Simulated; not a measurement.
# Al2Ru: how settings move the results

The task, for Al2Ru: sweep the mixing preconditioner, then test the SCF method.

Method: DFT PBEsol, scalar-relativistic, plane waves, PAW.

2 further runs of the same task are left out: 1 that didn't finish, 1 set aside as unsound or not needed. Runs told in other sessions of the task aren't counted.

## 1. Starting point

It takes space group Fddd (No. 70, orthorhombic). Conventional cell: a = 4.705 Å, b = 7.980 Å, c = 8.783 Å, α = 90.00°, β = 90.00°, γ = 90.00°. Al (site symmetry 2) has 5 Ru at 2.57 to 2.72 Å and 5 Al at 2.60 to 2.73 Å in its first shell of neighbours. Ru (site symmetry 222) has 10 Al at 2.57 to 2.72 Å in its first shell of neighbours.

As a file:

```cif
data_structure
_symmetry_space_group_name_H-M 'Fddd:1'
_symmetry_Int_Tables_number 70
_cell_length_a 4.7049
_cell_length_b 7.9797
_cell_length_c 8.7831
_cell_angle_alpha 90.000
_cell_angle_beta 90.000
_cell_angle_gamma 90.000
_cell_volume 329.75
loop_
_atom_site_label
_atom_site_type_symbol
_atom_site_symmetry_multiplicity
_atom_site_Wyckoff_symbol
_atom_site_fract_x
_atom_site_fract_y
_atom_site_fract_z
_atom_site_occupancy
Al1 Al 16 f 0.75000 0.57906 0.25000 1
Ru1 Ru 8 b 0.75000 0.25000 0.25000 1
```

Source of the structure: the Materials Project (structure only). It is taken as it stands there.

## 2. The base input

The input, input.yaml:

```yaml
crystal:
  lattice:
    - [0.0, 3.9898374997, 4.3915250777]
    - [2.3524746913, 0.0, 4.3915250777]
    - [2.3524746913, 3.9898374997, 0.0]
  atoms:
    - { symbol: Al, position: [0.07906103, 0.42093897, 0.07906103] }
    - { symbol: Al, position: [0.42093897, 0.07906103, 0.42093897] }
    - { symbol: Al, position: [0.17093897, 0.82906103, 0.17093897] }
    - { symbol: Al, position: [0.82906103, 0.17093897, 0.82906103] }
    - { symbol: Ru, position: [0.75, 0.75, 0.75] }
    - { symbol: Ru, position: [0.5, 0.5, 0.5] }
basis:
  ecutwfc: 420
kpoints:
  mp_grid: { grid: [10, 10, 10] }
hamiltonian:
  xc: pbesol
scf:
  occupations: { method: gaussian, width: 0.01 }
output:
  forces: true
  stress: true
  eigenvalues: true
  populations: true
  write_density: true
  write_potential: true
  elf: true
  volumetric_format: npy
```

Its results, from an earlier run: -2289.2200 eV/atom at zero smearing, pressure -0.53 GPa, largest force 0.015 eV/Å, gap on the mesh 0.08 eV, in 6 SCF cycles and 25 s.

## 3. Mixing preconditioner set to none

input.yaml: that of step 2 with these lines changed.

```diff
@@ -20,2 +20,6 @@
   occupations: { method: gaussian, width: 0.01 }
+  mixing: { preconditioner: none }
+  max_iter: 120
+  lower_state_search: "off"
+  initial_density: { chi_scale: 0, normalization: atom }
 output:
@@ -24,6 +28 @@
   eigenvalues: true
-  populations: true
-  write_density: true
-  write_potential: true
-  elf: true
-  volumetric_format: npy
```

Started as:

```sh
$ dft run input.yaml --threads 1 --pin off --max-ram 2560MiB --backend cpu --events-out ev --progress --plain --runs-dir out
```

The log of the run (excerpt; [...] marks lines left out):

```text
Warning: RAYON_NUM_THREADS=1 ignored (pool sized by the plan → 1); use --threads N
[...]
Pseudopotentials: kind: paw
Pseudopotential: Al, paw, valence charge 3, recommended cutoff 420 eV (normal), Al.paw
Pseudopotential: Ru, paw, valence charge 16, recommended cutoff 420 eV (normal), Ru.paw
Functional definition: PBEsol
[...]
Crystal: 6 atoms, lattice volume = 82.438 Å³
Basis set: ecut = 420 eV, 1625 PW (Γ), exchange–correlation on 80×72×64 points (8 copies of the dense FFT grid, shifted against one another)
Bands: 28, of which v1, the nominal top of the filled ones, is band 22 counted from 1 (21 counted from 0)
Symmetry: 8 space group operations
Space group: Fddd (ITA 70), of the structure as read, at distance tolerance 4.4e-5 Å
k-points: 171 of 1000
[...]
SCF iter   1: F=—  HF=-13737.231526 eV  |F-HF|=—  |Δ(HF+E_count)|=         —  Δρ=9.50e-2  dr2=8.87e0  ethr=3.10e-3  ⟨swp⟩=7.1  Hψ=22389  notcnv=0
[...]
SCF iter   8: F=-13735.319826 eV  HF=-13735.319826 eV  |F-HF|=1.11e-9  |Δ(HF+E_count)|=   5.51e-9  Δρ=1.37e-6  dr2=1.57e-9  ethr=8.27e-11  ⟨swp⟩=2.0  Hψ=14543  notcnv=0
the search or the solves at the SCF's close seem to have found levels that the self-consistency loop had missed (the run counts 1). By its estimate they hold under 1e-12 electrons; where the run keeps them, the occupations were computed again with them
[...]
SCF converged after 8 iterations
Free energy (F): -13735.319826 eV
[...]
E sigma→0 (E₀):  -13735.319826 eV
Fermi energy:    14.122238 eV
[...]
--- Forces (eV/Å), atoms counted from 1 ---
  atom   1  Al     0.00000000    -0.01498681     0.00000000
  atom   2  Al     0.00000000     0.01498681     0.00000000
  atom   3  Al     0.00000000     0.01498681     0.00000000
  atom   4  Al     0.00000000    -0.01498681     0.00000000
  atom   5  Ru     0.00000000     0.00000000     0.00000000
  atom   6  Ru     0.00000000     0.00000000     0.00000000
[...]
--- Stress (GPa, compression-positive) ---
       -0.523734       0.000000       0.000000
        0.000000      -0.361446       0.000000
        0.000000       0.000000      -0.698221
  P = ⅓ Tr σ = -0.5278 GPa (-5.278 kbar)
--- Band table (eV; the first three rows and the last of 171) ---
  k-point 0: bands = ["-58.4138", "-58.4011", "-28.5735", "-28.4894", "-28.4874", "-28.4382", "-28.4267", "-28.4217", "3.0375", "7.8520", "9.4152", "9.4623", "9.9500", "10.4286", "10.6242", "10.6542", "10.7997", "11.1254", "12.0760", "12.8364", "12.8626", "14.0821", "15.7526", "16.3687", [...]
[...]
```

Run time: 30 s. Hardware: 1 thread of Intel Xeon at 2.70GHz, shared host; peak memory 0.56 GiB.

Read-out: -2289.2200 eV/atom at zero smearing, pressure -0.53 GPa, largest force 0.015 eV/Å and a gap of 0.08 eV on the mesh.

## 4. Mixing preconditioner: kerker

input.yaml: that of step 3 with these lines changed.

```diff
@@ -20,3 +20,3 @@
   occupations: { method: gaussian, width: 0.01 }
-  mixing: { preconditioner: none }
+  mixing: { preconditioner: kerker }
   max_iter: 120
```

Started as:

```sh
$ dft run input.yaml --threads 1 --pin off --max-ram 2560MiB --backend cpu --events-out ev --progress --plain --runs-dir out
```

The log of the run (excerpt; [...] marks lines left out):

```text
Warning: RAYON_NUM_THREADS=1 ignored (pool sized by the plan → 1); use --threads N
[...]
[... 4 set-up lines as earlier in the session ...]
[...]
Crystal: 6 atoms, lattice volume = 82.438 Å³
Basis set: ecut = 420 eV, 1625 PW (Γ), exchange–correlation on 80×72×64 points (8 copies of the dense FFT grid, shifted against one another)
Bands: 28, of which v1, the nominal top of the filled ones, is band 22 counted from 1 (21 counted from 0)
[... 2 set-up lines as earlier in the session ...]
k-points: 171 of 1000
[...]
SCF iter   1: F=—  HF=-13737.231526 eV  |F-HF|=—  |Δ(HF+E_count)|=         —  Δρ=9.50e-2  dr2=8.87e0  ethr=3.10e-3  ⟨swp⟩=7.1  Hψ=22389  notcnv=0
[...]
SCF iter   8: F=-13735.319826 eV  HF=-13735.319826 eV  |F-HF|=7.28e-9  |Δ(HF+E_count)|=   5.68e-8  Δρ=3.05e-6  dr2=1.05e-8  ethr=2.27e-10  ⟨swp⟩=8.7  Hψ=17048  notcnv=0
[...]
SCF converged after 8 iterations
Free energy (F): -13735.319826 eV
[...]
E sigma→0 (E₀):  -13735.319826 eV
Fermi energy:    14.122251 eV
[...]
--- Forces (eV/Å), atoms counted from 1 ---
  atom   1  Al     0.00000000    -0.01495940     0.00000000
  atom   2  Al     0.00000000     0.01495940     0.00000000
  atom   3  Al     0.00000000     0.01495940     0.00000000
  atom   4  Al     0.00000000    -0.01495940     0.00000000
  atom   5  Ru     0.00000000     0.00000000     0.00000000
  atom   6  Ru     0.00000000     0.00000000     0.00000000
[...]
--- Stress (GPa, compression-positive) ---
       -0.524047       0.000000       0.000000
        0.000000      -0.361585       0.000000
        0.000000       0.000000      -0.698267
  P = ⅓ Tr σ = -0.5280 GPa (-5.280 kbar)
--- Band table (eV; the first three rows and the last of 171) ---
[... band rows left out ...]
[...]
```

It took 25 s on 1 thread of Intel Xeon at 2.70GHz, shared host; peak memory 0.56 GiB.

This run gives -2289.2200 eV/atom at zero smearing, pressure -0.53 GPa, largest force 0.015 eV/Å and a gap of 0.08 eV on the mesh.

## 5. Mixing preconditioner: ldos

input.yaml: that of step 4 with these lines changed.

```diff
@@ -20,3 +20,3 @@
   occupations: { method: gaussian, width: 0.01 }
-  mixing: { preconditioner: kerker }
+  mixing: { preconditioner: ldos }
   max_iter: 120
```

Started as:

```sh
$ dft run input.yaml --threads 1 --pin off --max-ram 2560MiB --backend cpu --events-out ev --progress --plain --runs-dir out
```

The log of the run (excerpt; [...] marks lines left out):

```text
Warning: RAYON_NUM_THREADS=1 ignored (pool sized by the plan → 1); use --threads N
[...]
[... 4 set-up lines as earlier in the session ...]
[...]
Crystal: 6 atoms, lattice volume = 82.438 Å³
Basis set: ecut = 420 eV, 1625 PW (Γ), exchange–correlation on 80×72×64 points (8 copies of the dense FFT grid, shifted against one another)
Bands: 28, of which v1, the nominal top of the filled ones, is band 22 counted from 1 (21 counted from 0)
[... 2 set-up lines as earlier in the session ...]
k-points: 171 of 1000
[...]
SCF iter   1: F=—  HF=-13737.231526 eV  |F-HF|=—  |Δ(HF+E_count)|=         —  Δρ=9.50e-2  dr2=8.87e0  ethr=3.10e-3  ⟨swp⟩=7.1  Hψ=22389  notcnv=0
[...]
the search or the solves at the SCF's close seem to have found levels that the self-consistency loop had missed (the run counts 1). By its estimate they hold under 1e-12 electrons; where the run keeps them, the occupations were computed again with them
[...]
SCF converged after 8 iterations
Free energy (F): -13735.319826 eV
[...]
E sigma→0 (E₀):  -13735.319826 eV
Fermi energy:    14.122247 eV
[...]
--- Forces (eV/Å), atoms counted from 1 ---
  atom   1  Al     0.00000000    -0.01499610     0.00000000
  atom   2  Al     0.00000000     0.01499610     0.00000000
  atom   3  Al     0.00000000     0.01499610     0.00000000
  atom   4  Al     0.00000000    -0.01499610     0.00000000
  atom   5  Ru    -0.00000000     0.00000000     0.00000000
  atom   6  Ru     0.00000000     0.00000000     0.00000000
[...]
--- Stress (GPa, compression-positive) ---
       -0.523380       0.000000       0.000000
        0.000000      -0.361042       0.000000
        0.000000       0.000000      -0.697868
  P = ⅓ Tr σ = -0.5274 GPa (-5.274 kbar)
--- Band table (eV; the first three rows and the last of 171) ---
[... band rows left out ...]
[...]
```

Run time: 42 s. Hardware: 1 thread of Intel Xeon at 2.70GHz, shared host; peak memory 0.57 GiB.

This run gives -2289.2200 eV/atom at zero smearing, pressure -0.53 GPa, largest force 0.015 eV/Å and a gap of 0.08 eV on the mesh.

## 6. Mixing preconditioner: local-kerker

input.yaml: that of step 5 with these lines changed.

```diff
@@ -20,3 +20,3 @@
   occupations: { method: gaussian, width: 0.01 }
-  mixing: { preconditioner: ldos }
+  mixing: { preconditioner: local_kerker }
   max_iter: 120
```

Started as:

```sh
$ dft run input.yaml --threads 1 --pin off --max-ram 2560MiB --backend cpu --events-out ev --progress --plain --runs-dir out
```

The log of the run (excerpt; [...] marks lines left out):

```text
Warning: RAYON_NUM_THREADS=1 ignored (pool sized by the plan → 1); use --threads N
[...]
[... 4 set-up lines as earlier in the session ...]
[...]
Crystal: 6 atoms, lattice volume = 82.438 Å³
Basis set: ecut = 420 eV, 1625 PW (Γ), exchange–correlation on 80×72×64 points (8 copies of the dense FFT grid, shifted against one another)
Bands: 28, of which v1, the nominal top of the filled ones, is band 22 counted from 1 (21 counted from 0)
[... 2 set-up lines as earlier in the session ...]
k-points: 171 of 1000
[...]
SCF iter   1: F=—  HF=-13737.231526 eV  |F-HF|=—  |Δ(HF+E_count)|=         —  Δρ=9.50e-2  dr2=8.87e0  ethr=3.10e-3  ⟨swp⟩=7.1  Hψ=22389  notcnv=0
[...]
SCF iter   8: F=-13735.319826 eV  HF=-13735.319826 eV  |F-HF|=2.00e-11  |Δ(HF+E_count)|=  7.49e-10  Δρ=4.97e-7  dr2=8.50e-11  ethr=2.59e-11  ⟨swp⟩=2.0  Hψ=14071  notcnv=0
[...]
SCF converged after 8 iterations
Free energy (F): -13735.319826 eV
[...]
E sigma→0 (E₀):  -13735.319826 eV
Fermi energy:    14.122243 eV
[...]
--- Forces (eV/Å), atoms counted from 1 ---
  atom   1  Al     0.00000000    -0.01497964     0.00000000
  atom   2  Al     0.00000000     0.01497964     0.00000000
  atom   3  Al     0.00000000     0.01497964     0.00000000
  atom   4  Al    -0.00000000    -0.01497964     0.00000000
  atom   5  Ru    -0.00000000     0.00000000     0.00000000
  atom   6  Ru     0.00000000     0.00000000     0.00000000
[...]
--- Stress (GPa, compression-positive) ---
       -0.523815       0.000000       0.000000
        0.000000      -0.361460       0.000000
        0.000000       0.000000      -0.698230
  P = ⅓ Tr σ = -0.5278 GPa (-5.278 kbar)
--- Band table (eV; the first three rows and the last of 171) ---
[... band rows left out ...]
[...]
```

Run time: 31 s. Hardware: 1 thread of Intel Xeon at 2.70GHz, shared host; peak memory 0.56 GiB.

This run gives -2289.2200 eV/atom at zero smearing, pressure -0.53 GPa, largest force 0.015 eV/Å and a gap of 0.08 eV on the mesh.

[end of part 1 of 2]
